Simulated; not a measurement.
# ScAl3: scans of the energy surface

Aim: for ScAl3, break the symmetry and see whether a relaxation comes back.

Program: an electronic-structure code. Level of theory: DFT PBEsol, scalar-relativistic, plane waves, PAW. These are calculated values, not measurements.

2 further runs of the same task are left out: 2 set aside as unsound or not needed.

### 1 Starting point

Symmetry: Pm-3m, No. 221, cubic system. The conventional cell has a = 4.071 Å, b = 4.071 Å, c = 4.071 Å, α = 90.00°, β = 90.00°, γ = 90.00°. Sc (site symmetry m-3m) is surrounded by 12 Al at 2.88 Å. Around Al (site symmetry 4/mmm) lie 4 Sc at 2.88 Å and 8 Al at 2.88 Å.

Coordinates:

```
Sc Al
1.0
    -4.07130    0.00000    0.00000
     0.00000    4.07130    4.07130
     0.00000    4.07130   -4.07130
Sc Al
2 6
Direct
  0.00000 0.00000 0.00000
  0.00000 0.50000 0.50000
  0.50000 0.25000 0.75000
  0.50000 0.75000 0.25000
  0.00000 0.50000 0.00000
  0.00000 0.00000 0.50000
  0.50000 0.25000 0.25000
  0.50000 0.75000 0.75000
```

It goes back to an entry of the Materials Project.

It is built from the cell relaxed beforehand with the same method (16.87 Å³/atom).

### 2 The reference: the undisturbed cell on the scan's mesh

input.yaml

```yaml
crystal:
  lattice:
    - [-4.0712986161, 0.0, 0.0]
    - [0.0, 4.0712986161, 4.0712986161]
    - [0.0, 4.0712986161, -4.0712986161]
  atoms:
    - { symbol: Sc, position: [0.0, 0.0, 0.0] }
    - { symbol: Sc, position: [0.0, 0.5, 0.5] }
    - { symbol: Al, position: [0.5, 0.25, 0.75] }
    - { symbol: Al, position: [0.5, 0.75, 0.25] }
    - { symbol: Al, position: [0.0, 0.5, 0.0] }
    - { symbol: Al, position: [0.0, 0.0, 0.5] }
    - { symbol: Al, position: [0.5, 0.25, 0.25] }
    - { symbol: Al, position: [0.5, 0.75, 0.75] }
basis:
  ecutwfc: 420
kpoints:
  mp_grid: { grid: [8, 6, 6] }
hamiltonian:
  xc: pbesol
scf:
  occupations: { method: gaussian, width: 0.15 }
output:
  forces: true
  stress: true
  eigenvalues: true
  write_density: true
  write_potential: true
  elf: true
  volumetric_format: npy
```

Launch:

```console
dft run input.yaml --threads 2 --pin off --max-ram 5120MiB --backend cpu --events-out ev --progress --plain --runs-dir out
```

What it wrote:

```text
Warning: RAYON_NUM_THREADS=2 ignored (pool sized by the plan → 2); use --threads N
Engine: dft, x86_64-unknown-linux-gnu
Pseudopotentials: kind: paw
Pseudopotential: Sc, paw, valence charge 11, recommended cutoff 420 eV (normal), Sc.paw
Pseudopotential: Al, paw, valence charge 3, recommended cutoff 420 eV (normal), Al.paw
Functional definition: PBEsol
  exchange = pbesol_x
  correlation = pbesol_c
Crystal: 8 atoms, lattice volume = 134.967 Å³
Basis set: ecut = 420 eV, 2665 PW (Γ), exchange–correlation on 60×80×80 points (8 copies of the dense FFT grid, shifted against one another)
Bands: 28, of which v1, the nominal top of the filled ones, is band 20 counted from 1 (19 counted from 0)
Symmetry: 32 space group operations
Space group: Pm-3m (ITA 221), of the structure as read, at distance tolerance 5.1e-5 Å
k-points: 50 of 288
Non-local potential: Sc, projectors of the file, l = 0: 3, l = 1: 2, l = 2: 3, l = 3: 1
Non-local potential: Al, projectors of the file, l = 0: 2, l = 1: 2, l = 2: 1
PAW form: soft (Blöchl's): semilocal exchange-correlation on the pseudo side does not see the compensation charge
PAW frozen core: Sc, regenerated for the run's functional, and the local potential with it (the file was generated under x = pbe(κ = 0.804, μ = 0.2195149727645171), c = pbe(β = 0.06672455060314922))
PAW frozen core: Al, regenerated for the run's functional, and the local potential with it (the file was generated under x = pbe(κ = 0.804, μ = 0.2195149727645171), c = pbe(β = 0.06672455060314922))
PAW one-centre angular grid: Sc, 590 points (default); XC on 64 Gauss nodes
PAW one-centre angular grid: Al, 110 points (default); XC on 64 Gauss nodes
Initial density: superposition of atomic densities (neutral atoms: chi_scale 0, normalization atom), corrected by the library's trained network
Initial wavefunctions: pseudopotential atomic-orbital guess
Functional: x = pbesol(κ = 0.804, μ = 0.12345679012345678), c = pbesol(β = 0.046)
SCF iter   1: F=—  HF=-7373.829826 eV  |F-HF|=—  |Δ(HF+E_count)|=         —  Δρ=3.20e-3  dr2=4.03e-2  ethr=1.77e-3  ⟨swp⟩=6.0  Hψ=6782  notcnv=0
preconditioner: auto → Kerker (q_TF=auto, 2.228 Å⁻¹)  [metal: Δε(μ)=0.037 eV  Ē_g=5.601 eV  σ=0.150 eV  W_gap=0.14  n_scr=30 (ndim 8)  ℏωp=15.7 eV  f_vac=0.000  D(μ)=2.57/eV (n_scr^D=10)]
SCF iter   2: F=—  HF=-7373.822897 eV  |F-HF|=—  |Δ(HF+E_count)|=   6.93e-3  Δρ=1.93e-3  dr2=1.33e-2  ethr=1.01e-4  ⟨swp⟩=1.0  Hψ=1800  notcnv=0
SCF iter   3: F=—  HF=-7373.819073 eV  |F-HF|=—  |Δ(HF+E_count)|=   3.82e-3  Δρ=2.59e-4  dr2=2.09e-4  ethr=3.33e-5  ⟨swp⟩=2.0  Hψ=1862  notcnv=0
SCF iter   4: F=—  HF=-7373.819016 eV  |F-HF|=—  |Δ(HF+E_count)|=   5.72e-5  Δρ=7.20e-5  dr2=7.87e-6  ethr=5.23e-7  ⟨swp⟩=2.0  Hψ=1880  notcnv=0
SCF iter   5: F=—  HF=-7373.818954 eV  |F-HF|=—  |Δ(HF+E_count)|=   6.16e-5  Δρ=1.74e-5  dr2=3.73e-7  ethr=1.97e-8  ⟨swp⟩=2.7  Hψ=2200  notcnv=0
SCF iter   6: F=-7373.818954 eV  HF=-7373.818954 eV  |F-HF|=3.37e-9  |Δ(HF+E_count)|=   2.79e-8  Δρ=1.90e-6  dr2=6.82e-9  ethr=2.50e-10  ⟨swp⟩=11.4  Hψ=8243  notcnv=0
SCF 1 converged in 6 iterations: F = -7373.818954 eV  dr2 = 6.82e-9
SCF converged after 6 iterations
Free energy (F): -7373.818954 eV
Harris-Foulkes:  -7373.818954 eV  (|F-HF|=3.37e-9)
Internal energy: -7373.788535 eV  (E = F + TS)
E sigma→0 (E₀):  -7373.803745 eV
Entropy (-TS):   -0.030419 eV (-3.802 meV/atom)
Fermi energy:    9.343342 eV
--- Per-component energies (eV) ---
  E_band       = -245.125246
  E_kinetic    = 667.951763
  E_local      = -2005.712420  (includes V_loc(G=0)·N_el)
  E_nonlocal   = 232.526887
  E_hartree    = 776.894115
  E_xc         = -446.831091
  E_vxc        = -437.053115  (∫ρ·V_xc dr)
  E_paw        = -4594.592969  (= ΣΔE_a)
  E_vpaw       = -256.624557  (= ΣTr[D̂ρ^β])
  E_aug_tail   = 0.000003  (compensation charges beyond the density's cutoff)
  E_ewald      = -2004.397707
  E_core_change = 0.372884  (= ΣΔE_core)
  E_smearing   = -0.030419  (= −TS)
  E_closure    = 0.000000  (closes the sum)
  Σ components = -7373.818954   (vs F -7373.818954, Δ=0.00e0)
--- Forces (eV/Å), atoms counted from 1 ---
  atom   1  Sc    -0.00000000    -0.00000000     0.00000000
  atom   2  Sc    -0.00000000     0.00000000     0.00000000
  atom   3  Al    -0.00000000     0.00000000     0.00000000
  atom   4  Al    -0.00000000     0.00000000     0.00000000
  atom   5  Al     0.00000000     0.00000000     0.00000000
  atom   6  Al     0.00000000     0.00000000     0.00000000
  atom   7  Al     0.00000000     0.00000000    -0.00000000
  atom   8  Al     0.00000000     0.00000000    -0.00000000
  max |Σ_I F_I| component: 3.34e-29 eV/Å
--- Stress (GPa, compression-positive) ---
        0.221435       0.000000      -0.000000
        0.000000      -0.078669       0.000000
       -0.000000       0.000000      -0.078669
  P = ⅓ Tr σ = 0.0214 GPa (0.214 kbar)
--- Band table (eV; the first three rows and the last of 50) ---
  k-point 0: bands = ["-39.3972", "-39.3945", "-18.2321", "-18.2321", "-18.2028", "-18.2018", "-18.2018", "-18.1974", "-0.7718", "2.5155", "3.6670", "3.6670", "4.9176", "6.6657", "6.6664", "7.4959", "7.4962", "7.4962", "8.7603", "8.7603", "10.5095", "10.5240", "10.6118", "10.6118", "10.6118", "10.6839", "11.3968", "11.8364"]
  k-point 1: bands = ["-39.3970", "-39.3946", "-18.2304", "-18.2301", "-18.2042", "-18.2039", "-18.2024", "-18.1977", "-0.6428", "2.0279", "3.7351", "3.7630", "5.5868", "5.9933", "6.3022", "7.5132", "7.5324", "8.2927", "8.5008", "8.8472", "10.4197", "10.4390", "10.5336", "10.7765", "10.9627", "11.1106", "11.1551", "11.5884"]
  k-point 2: bands = ["-39.3965", "-39.3951", "-18.2254", "-18.2245", "-18.2103", "-18.2094", "-18.2014", "-18.1987", "-0.2618", "1.1538", "4.0502", "4.0971", "5.1820", "5.5070", "6.7837", "7.5894", "7.7555", "8.0866", "9.1013", "9.4198", "9.8076", "9.8910", "9.9784", "11.1142", "11.2387", "11.4925", "11.9033", "12.1722"]
  k-point 49: bands = ["-39.3945", "-39.3945", "-18.2330", "-18.2330", "-18.2321", "-18.2321", "-18.1965", "-18.1965", "2.5168", "2.5168", "3.6654", "3.6654", "3.6675", "3.6675", "4.9164", "4.9164", "8.7594", "8.7594", "8.7607", "8.7607", "10.5112", "10.5112", "10.6840", "10.6840", "11.3975", "11.3975", "11.8358", "11.8358"]
```

Run time: 2.3 s. Hardware: 2 threads of AMD EPYC 9R45 (Zen 5), shared host; peak memory 0.54 GiB.

Density in a lattice plane of the grid's cell (edges 5.76 and 5.76 Å, at 0.000 of the third edge), which holds Sc and Al.

Ten even steps from ' ' (0.06 e/Å³) to '@' (7.44 e/Å³):
```
%%##==..                                  ..==##
==--::                                      ::--
..                                              
                                                
                                                
                                                
                        ..                      
                    ::--==--::                  
                  ..==%%@@%%==..                
                  ::**@@@@@@**::                
                  ..==%%@@%%==..                
                    ::--==--::                  
                        ..                      
                                                
                                                
                                                
..                                              
==--::                                      ::--
%%##==..                                  ..==##
@@@@**::                                  ::**@@
```
Columns run along the first of these edges and rows up along the second, over one cell in 24 and 20 even steps from the bottom left corner. Atoms in the plane (fractional): Sc at (0.00, 0.00), Sc at (0.50, 0.50), Al at (0.50, 1.00), Al at (0.00, 0.50).

ELF in the same plane.

Ten even steps from ' ' (0.00) to '@' (0.74):
```
==##@@##::..==####++..  ..  ..++####==..::##@@##
@@@@##--....==##%%%%++::..::++%%%%##==....--##@@
**++::....::++##%%%%%%##**##%%%%%%##++::....::++
........::--++**##################**++--::......
========++++++++++==============++++++++++======
##########**++--::..............::--++**########
**##%%%%%%##++::....::==++==::....::++##%%%%%%##
..::++##%%##==....--##@@@@@@##--....==##%%##++::
..  ..++####==..::##@@##++##@@##::..==####++..  
--::  ==####==..--%%@@==..==@@%%--..==####==  ::
..  ..++####==..::##@@##++##@@##::..==####++..  
..::++##%%##==....--##@@@@@@##--....==##%%##++::
**##%%%%%%##++::....::==++==::....::++##%%%%%%##
##########**++--::..............::--++**########
========++++++++++==============++++++++++======
........::--++**##################**++--::......
**++::....::++##%%%%%%##**##%%%%%%##++::....::++
@@@@##--....==##%%%%++::..::++%%%%##==....--##@@
==##@@##::..==####++..  ..  ..++####==..::##@@##
  --%%%%--..==**##==  ::--::  ==##**==..--%%%%--
```
Columns run along the first of these edges and rows up along the second, over one cell in 24 and 20 even steps from the bottom left corner. Atoms in the plane (fractional): Sc at (0.00, 0.00), Sc at (0.50, 0.50), Al at (0.50, 1.00), Al at (0.00, 0.50).

Both are smooth fields of the valence electrons: close to the nuclei they are not physical.

The highest ELF values outside the cores: 0.72 on the Al–Al line, 1.3 Å from Al.

The cell is repeated 2 times, 8 atoms in all. Reference values: F = -7373.8190 eV; pressure 0.02 GPa; largest force 0.000 eV/Å; gap on the mesh none (metal).

### 3 The disturbance

A zone-boundary wave of random shape, sigma 0.15 Å. Displacements in the unstrained cell, with the mean shift removed:

```
atom  ux (Å)  uy (Å)  uz (Å)
 Sc1  -0.015   0.227   0.035
 Sc2   0.015  -0.227  -0.035
 Al3   0.099   0.064   0.171
 Al4  -0.099  -0.064  -0.171
 Al5  -0.042   0.179   0.168
 Al6   0.042  -0.179  -0.168
 Al7   0.059  -0.222   0.286
 Al8  -0.059   0.222  -0.286
```

### 4 Single point of the disturbed structure

input.yaml

```yaml
crystal:
  lattice:
    - [-4.0712986161, 0.0, 0.0]
    - [0.0, 4.0712986161, 4.0712986161]
    - [0.0, 4.0712986161, -4.0712986161]
  atoms:
    - { symbol: Sc, position: [0.0036676675, 0.0320976258, 0.023597465] }
    - { symbol: Sc, position: [-0.0036676675, 0.4679023742, 0.476402535] }
    - { symbol: Al, position: [0.4757354549, 0.2788767582, 0.7369219112] }
    - { symbol: Al, position: [0.5242645451, 0.7211232418, 0.2630780888] }
    - { symbol: Al, position: [0.0102495304, 0.5426483292, 0.0013761113] }
    - { symbol: Al, position: [-0.0102495304, -0.0426483292, 0.4986238887] }
    - { symbol: Al, position: [0.485614386, 0.2579426059, 0.1876521629] }
    - { symbol: Al, position: [0.514385614, 0.7420573941, 0.8123478371] }
basis:
  ecutwfc: 420
kpoints:
  mp_grid: { grid: [8, 6, 6] }
hamiltonian:
  xc: pbesol
scf:
  occupations: { method: gaussian, width: 0.15 }
output:
  forces: true
  stress: true
  eigenvalues: true
```

Launch:

```console
dft run input.yaml --threads 2 --pin off --max-ram 5120MiB --backend cpu --events-out ev --progress --plain --runs-dir out
```

What it wrote, cut to the lines that bear on the results:

```text
Warning: RAYON_NUM_THREADS=2 ignored (pool sized by the plan → 2); use --threads N
[...]
[... 4 set-up lines as earlier in the session ...]
[...]
Crystal: 8 atoms, lattice volume = 134.967 Å³
[...]
  atom   5  Al     0.05292216    -1.17178519    -0.70150789
  atom   6  Al    -0.28180846     1.24583368     0.19507666
  atom   7  Al    -0.67950531     1.83342736    -1.07939903
  atom   8  Al     0.23651043    -0.80591154     1.93655217
[...]
--- Stress (GPa, compression-positive) ---
        6.076235      -0.954859       0.716805
       -0.954859       4.017404      -1.085539
        0.716805      -1.085539       3.615248
  P = ⅓ Tr σ = 4.5696 GPa (45.696 kbar)
--- Band table (eV; the first three rows and the last of 148) ---
[... band rows left out ...]
[...]
```

Wall time 8.4 s (2 threads of AMD EPYC 9R45 (Zen 5), shared host); peak memory 0.74 GiB.

(Continued in part 2 of 3.)
